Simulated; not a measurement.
## CuO2: single point with PBE

CuO2:

```
Cu O
1.0
     1.41261   -5.21075    0.00000
     1.41261    5.21075    0.00000
     0.00000    0.00000    4.34342
Cu O
2 4
Direct
  0.16725 0.83275 0.75000
  0.83275 0.16725 0.25000
  0.78897 0.21103 0.75000
  0.21103 0.78897 0.25000
  0.55149 0.44851 0.75000
  0.44851 0.55149 0.25000
```

The cell comes from a database or a generator and needn't be the stable form of this composition.

```json
{
 "Program": "unnamed code",
 "Task": "single point",
 "Functional": "PBE",
 "Potentials or basis": "built-in PAW",
 "Cutoff": "420 eV (not typed: the program's choice for these potentials)",
 "k mesh": "10 × 10 × 6",
 "Occupations": "fermi-dirac, width 0.05 eV",
 "Spin": "no spin polarisation"
}
```

* Pressure: -1.7 GPa
* Largest force: 0.249 eV/Å
* Band gap on the k mesh: none (metal or under the smearing width)

Forces on the atoms (eV/Å):
```
Cu   0.000  0.054  0.000
Cu   0.000 -0.054  0.000
O    0.000  0.249  0.000
O    0.000 -0.249  0.000
O    0.000 -0.082  0.000
O    0.000  0.082  0.000
```

Stress tensor (GPa, compression positive):
```
-2.81  0.00  0.00
 0.00 -1.69  0.00
 0.00  0.00 -0.58
```

Levels at points of the mesh, in eV from the Fermi level:
```csv
k point,band 28,band 29,band 30,band 31,band 32,band 33,band 34,band 35
"(0.00, 0.00, 0.00)",-1.36,-1.11,-1.07,-0.63,-0.10,0.99,1.27,5.98
"(0.00, 0.00, -0.50)",-1.66,-1.01,-1.01,0.28,0.28,1.13,1.13,8.54
"(0.00, -0.50, 0.00)",-1.91,-1.88,-1.71,-1.35,0.33,0.63,0.71,10.13
"(0.00, -0.50, -0.50)",-2.82,-0.79,-0.79,0.26,0.26,0.77,0.77,10.01
"(-0.50, -0.50, 0.00)",-1.56,-1.24,-1.24,-0.99,0.35,1.14,1.27,7.50
"(-0.50, -0.50, -0.50)",-1.93,-0.57,-0.57,0.06,0.06,1.23,1.23,9.34
```

It took 13 s on 2 threads of Intel(R) Xeon(R) Processor @ 2.50GHz (Skylake/Cascade Lake) (shared host), peak memory 0.53 GiB.

Caveat: the pressure holds a Pulay correction of +0.8 GPa for the finite cutoff; the run has no spin polarisation; semilocal functionals often make such compounds metallic where correlation or magnetic order opens a gap, which also shifts bond lengths. With open d or f shells a metallic result of PBE can be an artefact of self-interaction; +U or a hybrid may open a gap.
